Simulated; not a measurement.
# CaNi2 (Fd-3m): from the first guess to the electronic structure, part 2 of 2

Task: find the zero-pressure cell of CaNi2 (Fd-3m) and describe its electrons.

DFT LDA, scalar-relativistic, plane waves, PAW.

### Step 6. Bands and density of states at the final cell

input.yaml

```yaml
crystal:
  lattice:
    - [0.0, 3.4804078791, 3.4804078791]
    - [3.4804078791, 0.0, 3.4804078791]
    - [3.4804078791, 3.4804078791, 0.0]
  atoms:
    - { symbol: Ca, position: [0.0, 0.0, 0.0] }
    - { symbol: Ca, position: [0.25, 0.25, 0.25] }
    - { symbol: Ni, position: [0.625, 0.625, 0.625] }
    - { symbol: Ni, position: [0.125, 0.625, 0.625] }
    - { symbol: Ni, position: [0.625, 0.125, 0.625] }
    - { symbol: Ni, position: [0.625, 0.625, 0.125] }
basis:
  ecutwfc: 420
  ecutrho_ratio: 4
kpoints:
  mp_grid: { grid: [10, 10, 10] }
  band_path:
    path:
      - [[0.0, 0.0, 0.0], [0.5, 0.0, 0.5], [0.625, 0.25, 0.625]]
      - [[0.375, 0.375, 0.75], [0.0, 0.0, 0.0], [0.5, 0.5, 0.5], [0.5, 0.25, 0.75], [0.5, 0.0, 0.5]]
    npoints: 14
hamiltonian:
  xc: lda
scf:
  occupations: { method: gaussian, width: 0.05 }
  n_extra_bands: 31
output:
  forces: true
  stress: true
  eigenvalues: true
  populations: true
  dos: { projected: true, de: 0.02, nscf_kmesh: { grid: [15, 15, 15] } }
  bader: true
```

The run is started by

```console
$ dft run input.yaml --threads 4 --pin off --max-ram 10240MiB --backend cpu --events-out ev --progress --plain --runs-dir out
```

The log of the run:

```text
Warning: RAYON_NUM_THREADS=4 ignored (pool sized by the plan → 4); use --threads N
scf.n_extra_bands = 31 over 46 filled bands (N_el = 92.0): the run solves 77 bands
Engine: dft, x86_64-unknown-linux-gnu
Pseudopotentials: kind: paw
Pseudopotential: Ca, paw, valence charge 10, recommended cutoff 420 eV (normal), Ca.paw
Pseudopotential: Ni, paw, valence charge 18, recommended cutoff 420 eV (normal), Ni.paw
Functional definition: SPW92
  exchange = slater_x
  correlation = pw_c
Crystal: 6 atoms, lattice volume = 84.318 Å³
Basis set: ecut = 420 eV, 1639 PW (Γ)
Bands: 77, of which v1, the nominal top of the filled ones, is band 46 counted from 1 (45 counted from 0)
Symmetry: 48 space group operations
Space group: Fd-3m (ITA 227), of the structure as read, at distance tolerance 4.4e-5 Å
k-points: 47 of 1000
Non-local potential: Ca, projectors of the file, l = 0: 3, l = 1: 2, l = 2: 2
Non-local potential: Ni, projectors of the file, l = 0: 3, l = 1: 2, l = 2: 3, l = 3: 1
PAW form: soft (Blöchl's): semilocal exchange-correlation on the pseudo side does not see the compensation charge
PAW frozen core: Ca, regenerated for the run's functional, and the local potential with it (the file was generated under x = pbe(κ = 0.804, μ = 0.2195149727645171), c = pbe(β = 0.06672455060314922))
PAW frozen core: Ni, regenerated for the run's functional, and the local potential with it (the file was generated under x = pbe(κ = 0.804, μ = 0.2195149727645171), c = pbe(β = 0.06672455060314922))
PAW one-centre angular grid: Ca, 110 points (default); XC on 64 Gauss nodes
PAW one-centre angular grid: Ni, 590 points (default); XC on 64 Gauss nodes
Initial density: superposition of atomic densities (neutral atoms: chi_scale 0, normalization atom), corrected by the library's trained network
Initial wavefunctions: pseudopotential atomic-orbital guess
Functional: x = slater, c = lda
SCF iter   1: F=—  HF=-26640.181038 eV  |F-HF|=—  |Δ(HF+E_count)|=         —  Δρ=2.11e-2  dr2=1.69e-1  ethr=1.77e-3  ⟨swp⟩=6.3  Hψ=16993  notcnv=0  defer=645
preconditioner: auto → Kerker (q_TF=auto, 2.768 Å⁻¹)  [metal: Δε(μ)=0.021 eV  Ē_g=15.784 eV  σ=0.050 eV  W_gap=0.23  n_scr=26 (ndim 8)  ℏωp=30.3 eV  f_vac=0.000  D(μ)=6.52/eV (n_scr^D=64)]
SCF iter   2: F=—  HF=-26640.154348 eV  |F-HF|=—  |Δ(HF+E_count)|=   2.67e-2  Δρ=7.72e-3  dr2=1.98e-2  ethr=1.84e-4  ⟨swp⟩=2.0  Hψ=4533  notcnv=0  defer=1095
SCF iter   3: F=—  HF=-26640.150203 eV  |F-HF|=—  |Δ(HF+E_count)|=   4.14e-3  Δρ=1.32e-3  dr2=6.87e-4  ethr=2.15e-5  ⟨swp⟩=2.0  Hψ=4095  notcnv=0  defer=1095
SCF iter   4: F=—  HF=-26640.149965 eV  |F-HF|=—  |Δ(HF+E_count)|=   2.39e-4  Δρ=1.79e-4  dr2=2.53e-5  ethr=7.46e-7  ⟨swp⟩=2.0  Hψ=4313  notcnv=0  defer=1095
SCF iter   5: F=—  HF=-26640.149956 eV  |F-HF|=—  |Δ(HF+E_count)|=   8.36e-6  Δρ=5.55e-5  dr2=2.79e-6  ethr=2.75e-8  ⟨swp⟩=2.0  Hψ=4037  notcnv=0  defer=1095
SCF iter   6: F=—  HF=-26640.149956 eV  |F-HF|=—  |Δ(HF+E_count)|=   4.78e-7  Δρ=1.60e-5  dr2=1.54e-7  ethr=3.03e-9  ⟨swp⟩=2.0  Hψ=3527  notcnv=0  defer=1095
SCF iter   7: F=-26640.149956 eV  HF=-26640.149956 eV  |F-HF|=2.32e-8  |Δ(HF+E_count)|=   1.96e-8  Δρ=7.00e-6  dr2=3.38e-8  ethr=1.09e-10  ⟨swp⟩=11.0  Hψ=19483  notcnv=0
SCF 1 converged in 7 iterations: F = -26640.149956 eV  dr2 = 3.38e-8
NSCF: frozen V_eff on 86 k-points
NSCF: frozen V_eff on 120 k-points
SCF converged after 7 iterations
Free energy (F): -26640.149956 eV
Harris-Foulkes:  -26640.149956 eV  (|F-HF|=2.32e-8)
Internal energy: -26640.142249 eV  (E = F + TS)
E sigma→0 (E₀):  -26640.146103 eV
Entropy (-TS):   -0.007706 eV (-1.284 meV/atom)
Fermi energy:    14.448999 eV
--- Per-component energies (eV) ---
  E_band       = -1499.274282
  E_kinetic    = 1707.544325
  E_local      = -18033.019612  (includes V_loc(G=0)·N_el)
  E_nonlocal   = 2693.011914
  E_hartree    = 7581.935606
  E_xc         = -613.726282
  E_vxc        = -784.490697  (∫ρ·V_xc dr)
  E_paw        = -7891.210697  (= ΣΔE_a)
  E_vpaw       = -2246.220303  (= ΣTr[D̂ρ^β])
  E_aug_tail   = 0.001736  (compensation charges beyond the density's cutoff)
  E_ewald      = -12086.982053
  E_core_change = 2.302813  (= ΣΔE_core)
  E_smearing   = -0.007706  (= −TS)
  E_closure    = 0.000000  (closes the sum)
  Σ components = -26640.149956   (vs F -26640.149956, Δ=0.00e0)
--- Forces (eV/Å), atoms counted from 1 ---
  atom   1  Ca    -0.00000000     0.00000000     0.00000000
  atom   2  Ca    -0.00000000     0.00000000    -0.00000000
  atom   3  Ni     0.00000000    -0.00000000    -0.00000000
  atom   4  Ni     0.00000000    -0.00000000     0.00000000
  atom   5  Ni     0.00000000    -0.00000000     0.00000000
  atom   6  Ni     0.00000000    -0.00000000     0.00000000
  max |Σ_I F_I| component: 3.70e-17 eV/Å
--- Stress (GPa, compression-positive) ---
        0.004721      -0.000000      -0.000000
        0.000000       0.004721       0.000000
        0.000000       0.000000       0.004721
  P = ⅓ Tr σ = 0.0047 GPa (0.047 kbar)
--- Band table (eV; the first three rows and the last of 47) ---
  k-point 0: bands = ["-87.6626", "-87.6352", "-87.6352", "-87.6352", "-48.6991", "-48.5466", "-48.5466", "-48.5466", "-48.4608", "-48.4608", "-48.4179", "-48.4179", "-48.4179", "-48.3869", "-48.3869", "-48.3869", "-25.2988", "-25.0648", "-6.8020", "-6.8020", "-6.8020", "-6.3708", "-6.3708", "-6.3708", "7.1433", "10.6573", "11.0059", "11.0059", "11.0059", "11.9167", "11.9167", "11.9792", "11.9792", "11.9792", "13.5427", "13.5427", "13.5427", "13.5947", "13.5947", "13.5947", "13.6426", "13.6426", "14.5902", "14.5902", "14.5902", "14.7700", "14.7700", "15.0410", "15.0410", "15.0410", "15.2930", "17.2681", "17.2681", "17.2681", "20.8637", "20.8637", "22.5388", "22.5388", "22.5388", "22.6836", "23.4163", "23.4163", "23.4163", "24.6900", "24.6900", "24.6900", "26.0608", "26.0608", "27.8306", "29.4562", "29.4562", "29.4562", "33.2589", "33.2589", "33.2589", "35.1472", "35.1472"]
  k-point 1: bands = ["-87.6621", "-87.6357", "-87.6352", "-87.6352", "-48.6957", "-48.5472", "-48.5454", "-48.5454", "-48.4600", "-48.4600", "-48.4207", "-48.4183", "-48.4183", "-48.3885", "-48.3885", "-48.3870", "-25.2945", "-25.0691", "-6.8080", "-6.8080", "-6.8034", "-6.3727", "-6.3646", "-6.3646", "7.2513", "10.6936", "11.0195", "11.0267", "11.0267", "11.9321", "11.9321", "11.9383", "11.9989", "11.9989", "13.4510", "13.4893", "13.4893", "13.5279", "13.5279", "13.5910", "13.6242", "13.6242", "14.2836", "14.2836", "14.5902", "14.7233", "14.9822", "14.9822", "15.1358", "15.3035", "15.3035", "17.2517", "17.2517", "17.6170", "20.8132", "20.8132", "22.5889", "22.5889", "22.6068", "22.7424", "23.0690", "23.1954", "23.1954", "24.4997", "24.4997", "25.1832", "26.5157", "26.5157", "28.2515", "29.4275", "29.4275", "29.5754", "32.6233", "32.9412", "32.9412", "35.6788", "35.6788"]
  k-point 2: bands = ["-87.6607", "-87.6371", "-87.6352", "-87.6352", "-48.6863", "-48.5492", "-48.5424", "-48.5424", "-48.4577", "-48.4577", "-48.4283", "-48.4195", "-48.4195", "-48.3927", "-48.3927", "-48.3870", "-25.2823", "-25.0813", "-6.8229", "-6.8229", "-6.8098", "-6.3746", "-6.3491", "-6.3491", "7.5636", "10.7643", "11.0752", "11.0849", "11.0849", "11.8238", "11.9699", "11.9699", "12.0693", "12.0693", "13.2016", "13.3130", "13.3130", "13.3502", "13.3502", "13.5815", "13.6104", "13.6104", "13.8478", "13.9648", "13.9648", "14.5901", "15.1454", "15.3549", "15.3549", "15.6811", "15.6811", "17.2041", "17.2041", "18.1668", "20.6848", "20.6848", "21.6791", "22.5825", "22.5825", "22.8018", "22.8018", "22.9627", "24.0089", "24.3818", "24.3818", "25.8140", "27.3265", "27.3265", "29.1026", "29.1026", "29.3689", "29.9312", "31.2185", "32.8851", "32.8851", "35.8378", "35.8378"]
  k-point 46: bands = ["-87.6489", "-87.6489", "-87.6352", "-87.6352", "-48.6102", "-48.6102", "-48.5207", "-48.5207", "-48.4532", "-48.4532", "-48.4364", "-48.4364", "-48.4158", "-48.4158", "-48.4021", "-48.4021", "-25.1817", "-25.1817", "-6.9303", "-6.9303", "-6.5943", "-6.5943", "-6.2508", "-6.2508", "9.8927", "9.8927", "11.4913", "11.4913", "11.8606", "11.8606", "11.9576", "11.9576", "12.0822", "12.0822", "12.4264", "12.4264", "12.6568", "12.6568", "12.8566", "12.8566", "13.2263", "13.2263", "13.4134", "13.4134", "13.8588", "13.8588", "14.7199", "14.7199", "16.9022", "16.9022", "17.3775", "17.3775", "18.3812", "18.3812", "19.6772", "19.6772", "19.9658", "19.9658", "22.2785", "22.2785", "24.5340", "24.5340", "25.6584", "25.6584", "26.2589", "26.2589", "28.5778", "28.5778", "29.8865", "29.8865", "30.5217", "30.5217", "31.7016", "31.7016", "32.2442", "32.2442", "32.7525"]
--- Löwdin populations: 6 sites ---
  site symbol       q [e]
     0     Ca      8.7015
     1     Ca      8.7015
     2     Ni     18.1831
     3     Ni     18.1831
     4     Ni     18.1831
     5     Ni     18.1831
  spilling = 0.020267 (of n_electrons = 92.000000)
--- Bader charges: 6 sites ---
  site symbol  charge [e]  shift [e]
     0     Ca      1.1247     0.0001
     1     Ca      1.1247     0.0001
     2     Ni     -0.5624     0.0000
     3     Ni     -0.5624     0.0000
     4     Ni     -0.5624     0.0000
     5     Ni     -0.5623     0.0000
  estimated error of the sums over rays = 1.8e-4 e
```

Wall time 36 s (4 threads of Intel Xeon Platinum 8259CL at 2.50GHz (Skylake/Cascade Lake), shared host); peak memory 0.87 GiB.

Result: volume 14.053 Å³/atom, pressure 0.00 GPa, a metal on this mesh.

From the band file, the three levels under and over the Fermi level at the path's corners (eV, zero at the Fermi level):

```tsv
point	filled	empty
Γ	-0.85 -0.81 -0.81	0.14 0.14 0.14
X	-0.82 -0.77 -0.77	0.70 0.70 1.76
U	-0.95 -0.71 -0.55	0.02 1.08 1.66
K	-0.95 -0.71 -0.55	0.02 1.08 1.66
L	-0.89 -0.71 -0.71	0.14 1.18 1.74
W	-1.10 -0.57 -0.57	0.23 0.23 2.54
```

Bands that cross the Fermi level on the path (counted from 0), with the number of crossings: 42: 3, 43: 3, 44: 3, 45: 3, 46: 2.

Counts of states by energy window, in eV from the Fermi level:

```tsv
from	to	total	Ni 3d	Ni 4s
-7	-6	0.47	0.03	0.30
-6	-5	1.15	0.13	0.85
-5	-4	1.00	0.16	0.73
-4	-3	4.45	2.80	1.06
-3	-2	12.91	11.41	0.61
-2	-1	13.31	11.57	0.67
-1	0	10.35	9.73	0.23
0	1	3.09	1.58	0.32
1	2	3.80	0.96	0.55
2	3	5.87	0.72	0.45
3	4	2.16	0.18	0.03
4	5	2.11	0.14	0.02
5	6	3.09	0.11	0.03
```

The projection uses the shells of the potentials' files: it has no valence p orbitals on Ca, Ni, nor d on Ca, so such weight is missing from the shares.

### Step 7. Outcome

This closing draws on all 2 parts. Changes of volume or cell count from the first structure of part 1.

| quantity | value |
| --- | --- |
| space group | Fd-3m (No. 227) |
| conventional cell | a = 6.961 Å, b = 6.961 Å, c = 6.961 Å, α = 90.00°, β = 90.00°, γ = 90.00° |
| volume | 14.053 Å³/atom |
| pressure | 0.00 GPa |
| gap | none (metal) |
| states at the Fermi level | about 4 (mean within 0.5 eV; 5.7 at the level itself) per eV per cell |
| Bader charges | Ca +1.12; Ni -0.56 e |

**Reading.** From the first run shown, the volume went from 15.07 to 14.05 Å³/atom (-6.8 %) in 3 runs, where the pressure is zero within 0.01 GPa. It comes out metallic; the largest share of the states at the Fermi level is Ni 3d (80 % of the projected weight). Ca gives up the most charge, +1.12 e by Bader's partition. A measured lattice constant a of CaNi2 is 7.252 Å (powder; “Nearly itinerant ferromagnetism in CaNi2 and CaNi3”, 2012, arxiv:1204.6355); the calculated 6.961 Å misses it by -4.0 %. 2 values of this kind are on record (7.251 to 7.252 Å); this one was drawn at random, those with a stated uncertainty first. The calculation is for 0 K without zero-point motion. Spin polarisation wasn't allowed in this run.
